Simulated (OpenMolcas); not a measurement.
# Tc⁴⁺ among point charges: CASSCF and CASPT2 levels and susceptibility, part 2 of 2

Aim: the splitting of the states of Tc⁴⁺ in the field of 6 point charges, its lowest levels with spin-orbit coupling and its magnetic susceptibility.

OpenMolcas 26.06; ANO-RCC-VDZP, DKH2, active space 3 electrons in 5 orbitals (4d), orbitals: per spin and parity. Surroundings: 6 point charges of -1 e arranged as a tetragonal octahedron (D4h), 1.92 Å from the ion, with the axial distance 1.709 Å.

**6. CASPT2: IPEA 0.25, imaginary shift 0.1 (closed shells correlated: 4s 4p)**

The input, a.inp:

```
>>> COPY JOB001 $Project.JobIph
&CASPT2
Multistate=10 1 2 3 4 5 6 7 8 9 10
NoMult
Frozen=8 6
IPEA=0.25
Imaginary=0.1
MaxIter=60
WThr=0.0 0.3 0.05
PrWF=0.5
NoMix
>>> COPY JOB002 $Project.JobIph
&CASPT2
Multistate=40 1 2 3 4 5 6 7 8 9 10 11 12 13 14 15 16 17 18 19 20 21 22
23 24 25 26 27 28 29 30 31 32 33 34 35 36 37 38 39 40
NoMult
Frozen=8 6
IPEA=0.25
Imaginary=0.1
MaxIter=60
WThr=0.0 0.3 0.05
PrWF=0.5
NoMix
```

What it wrote:

```text
Orbital specifications:
      -----------------------

      Symmetry species                           1   2
                                                ag  au
      Frozen orbitals                            8   6
      Inactive orbitals                          1   3
      Active orbitals                            5   0
      Secondary orbitals                         7  13
      Deleted orbitals                           0   0
      Number of basis functions                 21  22
Type of calculation                        SS-CASPT2
      Fock operator                              state-specific
      IPEA shift                                 0.25
      Real shift                                 0.00
      Imaginary shift                            0.10
      The input orbitals will be transformed to quasi-canonical
Reference energy:       -4286.0887164569
      E2 (Non-variational):      -0.1876339088
      Shift correction:          -0.0000923378
      E2 (Variational):          -0.1877262466
      Total energy:           -4286.2764427035
      Residual norm:              0.0000000255
      Reference weight:           0.96123
      Contributions to the CASPT2 correlation energy
      Active & Virtual Only:         -0.0128699243
      One Inactive Excited:          -0.0859931389
      Two Inactive Excited:          -0.0887708456
Reference energy:       -4286.0624231200
      E2 (Non-variational):      -0.1872502833
      Shift correction:          -0.0000915737
      E2 (Variational):          -0.1873418571
      Total energy:           -4286.2497649770
      Residual norm:              0.0000000307
      Reference weight:           0.96134
      Contributions to the CASPT2 correlation energy
      Active & Virtual Only:         -0.0126683490
      One Inactive Excited:          -0.0860659408
      Two Inactive Excited:          -0.0885159936
::    CASPT2 Root  1     Total energy:  -4286.27644270
::    CASPT2 Root  2     Total energy:  -4286.24976498
::    CASPT2 Root  3     Total energy:  -4286.24821887
::    CASPT2 Root  4     Total energy:  -4286.24821887
::    CASPT2 Root  5     Total energy:  -4286.22590164
::    CASPT2 Root  6     Total energy:  -4286.22590164
::    CASPT2 Root  7     Total energy:  -4286.22245898
::    CASPT2 Root  8     Total energy:  -4286.18592478
::    CASPT2 Root  9     Total energy:  -4286.18592478
::    CASPT2 Root 10     Total energy:  -4286.17293353
Orbital specifications:
      -----------------------

      Symmetry species                           1   2
                                                ag  au
      Frozen orbitals                            8   6
      Inactive orbitals                          1   3
      Active orbitals                            5   0
      Secondary orbitals                         7  13
      Deleted orbitals                           0   0
      Number of basis functions                 21  22
Type of calculation                        SS-CASPT2
      Fock operator                              state-specific
      IPEA shift                                 0.25
      Real shift                                 0.00
      Imaginary shift                            0.10
      The input orbitals will be transformed to quasi-canonical
Reference energy:       -4286.0139933872
      E2 (Non-variational):      -0.1950662914
      Shift correction:          -0.0001082407
      E2 (Variational):          -0.1951745321
      Total energy:           -4286.2091679193
      Residual norm:              0.0000007973
      Reference weight:           0.95853
      Contributions to the CASPT2 correlation energy
      Active & Virtual Only:         -0.0155611345
      One Inactive Excited:          -0.0891040317
      Two Inactive Excited:          -0.0904011252
Reference energy:       -4286.0121026927
      E2 (Non-variational):      -0.1953972269
      Shift correction:          -0.0001095621
      E2 (Variational):          -0.1955067890
      Total energy:           -4286.2076094817
      Residual norm:              0.0000008036
      Reference weight:           0.95835
      Contributions to the CASPT2 correlation energy
      Active & Virtual Only:         -0.0155251185
      One Inactive Excited:          -0.0896907584
      Two Inactive Excited:          -0.0901813500
::    CASPT2 Root  1     Total energy:  -4286.20916792
::    CASPT2 Root  2     Total energy:  -4286.20760948
::    CASPT2 Root  3     Total energy:  -4286.20576052
::    CASPT2 Root  4     Total energy:  -4286.20576053
::    CASPT2 Root  5     Total energy:  -4286.20503286
::    CASPT2 Root  6     Total energy:  -4286.18817242
::    CASPT2 Root  7     Total energy:  -4286.18761075
::    CASPT2 Root  8     Total energy:  -4286.18786584
::    CASPT2 Root  9     Total energy:  -4286.18786584
::    CASPT2 Root 10     Total energy:  -4286.18139710
::    CASPT2 Root 11     Total energy:  -4286.18139710
::    CASPT2 Root 12     Total energy:  -4286.17618289
::    CASPT2 Root 13     Total energy:  -4286.17517429
::    CASPT2 Root 14     Total energy:  -4286.16734217
::    CASPT2 Root 15     Total energy:  -4286.16727795
::    CASPT2 Root 16     Total energy:  -4286.16312193
::    CASPT2 Root 17     Total energy:  -4286.16312192
::    CASPT2 Root 18     Total energy:  -4286.16243012
::    CASPT2 Root 19     Total energy:  -4286.16243012
::    CASPT2 Root 20     Total energy:  -4286.14366069
::    CASPT2 Root 21     Total energy:  -4286.14449745
::    CASPT2 Root 22     Total energy:  -4286.14449745
::    CASPT2 Root 23     Total energy:  -4286.14352527
::    CASPT2 Root 24     Total energy:  -4286.13175406
::    CASPT2 Root 25     Total energy:  -4286.13175405
::    CASPT2 Root 26     Total energy:  -4286.12384509
::    CASPT2 Root 27     Total energy:  -4286.11951961
::    CASPT2 Root 28     Total energy:  -4286.11929029
::    CASPT2 Root 29     Total energy:  -4286.11371785
::    CASPT2 Root 30     Total energy:  -4286.11371785
```

This run: 4.7 s of run time, 1 thread of Intel Xeon Platinum 8259CL at 2.50GHz (Skylake/Cascade Lake), shared host.

SS-CASPT2: lowest energy less the reference's lowest, -0.1877 hartree; reference weights 0.952 to 0.961.

Spin-free states, with their symmetry labels:

| state | degeneracy | E (cm-1) | free-ion L (%) |
| --- | --- | --- | --- |
| 4B1 | 1 | 0 | F (100) |
| 4B2 | 1 | 5855 | F (100) |
| 4E | 2 | 6194 | F (94) |
| 4E | 2 | 11092 | F (90) |
| 4A2 | 1 | 11848 | F (100) |
| 2B1 | 1 | 14765 | G (71) |
| 2A1 | 1 | 15107 | G (71) |
| 2E | 2 | 15513 | G (48) |
| 2A2 | 1 | 15673 | G (61) |
| 2A1 | 1 | 19373 | G (98) |
| 2E | 2 | 19440 | G (41) |
| 2B2 | 1 | 19496 | G (73) |
| 4E | 2 | 19866 | P (85) |
| 2E | 2 | 20860 | H (54) |
| 2B2 | 1 | 22004 | H (69) |
| 2A2 | 1 | 22226 | P (48) |
| 4A2 | 1 | 22718 | P (100) |
| 2A1 | 1 | 23945 | H (53) |
| 2B1 | 1 | 23959 | D (50) |
| 2E | 2 | 24871 | H (50) |
| 2E | 2 | 25023 | P (30) |
| 2E | 2 | 28959 | H (43) |
| 2A2 | 1 | 29142 | H (79) |
| 2A2 | 1 | 29172 | H (62) |

With spin-orbit coupling:

| E (cm-1) | Degeneracy | Label | 2S+1 | g |
| --- | --- | --- | --- | --- |
| 0 | 2 | E1/2 | 4 | 0.04 0.04 4.46 |
| 37 | 2 | E3/2 | 4 | 1.42 3.11 3.11 |
| 5590 | 2 | E3/2 | 4 | 1.87 1.87 1.98 |
| 5710 | 2 | E1/2 | 4 | 0.26 1.69 1.69 |
| 6090 | 2 | E1/2 | 4 | 0.72 0.72 0.80 |
| 6680 | 2 | E1/2 | 4 | 2.06 2.06 3.09 |
| 6750 | 2 | E3/2 | 4 | 1.23 1.23 2.20 |
| 6910 | 2 | E3/2 | 4 | 0.63 0.63 5.70 |
| 10280 | 2 | E3/2 | 4 | 1.30 1.30 2.17 |
| 11060 | 2 | E3/2 | 4 | 1.74 1.74 2.50 |
| 11680 | 2 | E1/2 | 4 | 0.37 0.37 6.30 |
| 12220 | 2 | E3/2 | 4 | 0.11 0.11 5.65 |
| 12250 | 2 | E1/2 | 4 | 1.12 1.12 7.83 |
| 12550 | 2 | E1/2 | 4 | 4.21 4.23 4.23 |
| 14960 | 2 | E3/2 | 2 | 1.18 1.18 1.37 |
| 15290 | 2 | E1/2 | 2 | 0.99 0.99 3.56 |
| 15470 | 2 | E1/2 | 2 | 1.47 1.47 1.79 |
| 16240 | 2 | E3/2 | 2 | 2.32 2.32 3.39 |
| 16410 | 2 | E1/2 | 2 | 1.05 1.05 3.40 |
| 19070 | 2 | E1/2 | 4 | 1.09 1.09 4.35 |
| 19570 | 2 | E3/2 | 2 | 0.12 1.31 1.31 |
| 19630 | 2 | E1/2 | 4 | 0.04 1.88 1.88 |
| 19970 | 2 | E3/2 | 2 | 1.03 1.03 2.15 |
| 20050 | 2 | E3/2 | 4 | 0.12 0.12 2.53 |

Powder χT (cm³ K/mol): 0.66 at 2 K, 0.71 at 5 K, 0.79 at 10 K, 0.93 at 20 K, 1.06 at 50 K, 1.11 at 100 K, 1.13 at 150 K, 1.15 at 200 K, 1.16 at 250 K, 1.18 at 300 K.

**7. The methods side by side**

A. CASSCF
B. SS-CASPT2, IPEA 0.25, imaginary shift 0.1 (closed shells correlated: 4s 4p)

| method | ground state | first state of that spin (cm-1) | first gap with spin-orbit (cm-1) | χT at 300 K |
| --- | --- | --- | --- | --- |
| A | 4B1 | 4B2 5771 | 46.6 | 1.20 |
| B | 4B1 | 4B2 5855 | 36.5 | 1.18 |

**8. Outcome**

What follows sums up all 2 parts.

| quantity | value |
| --- | --- |
| method | SS-CASPT2, IPEA 0.25, imaginary shift 0.1 (closed shells correlated: 4s 4p) |
| spin-free ground state | 4B1, 1-fold in its orbital part |
| first state of the same spin within the active space | 4B2 at 5860 cm⁻¹ |
| lowest level | 2-fold E1/2, g = 0.04, 0.04, 4.46 |
| next level | 36.5 cm⁻¹ |
| χT at 300 K | 1.18 cm³ K/mol |
| effective moment at 300 K | 3.07 μB |

Cost by method:

| method | time of its own steps | time with the reference |
| --- | --- | --- |
| A. CASSCF | 15 s | 15 s |
| B. SS-CASPT2, IPEA 0.25, imaginary shift 0.1, +4s 4p | 4.7 s | 20 s |

Times are of one thread on a shared host.

**Reading.** The spin-free ground state (4B1) comes to 100 % from free-ion F terms and keeps the highest spin of the shell. χT at 300 K is 1.18, against 1.88 cm³ K/mol for the spin alone, so spin-orbit coupling lowers it. The field of point charges can differ much from that of real complexes. This is an electrostatic model: the charges have no orbitals.
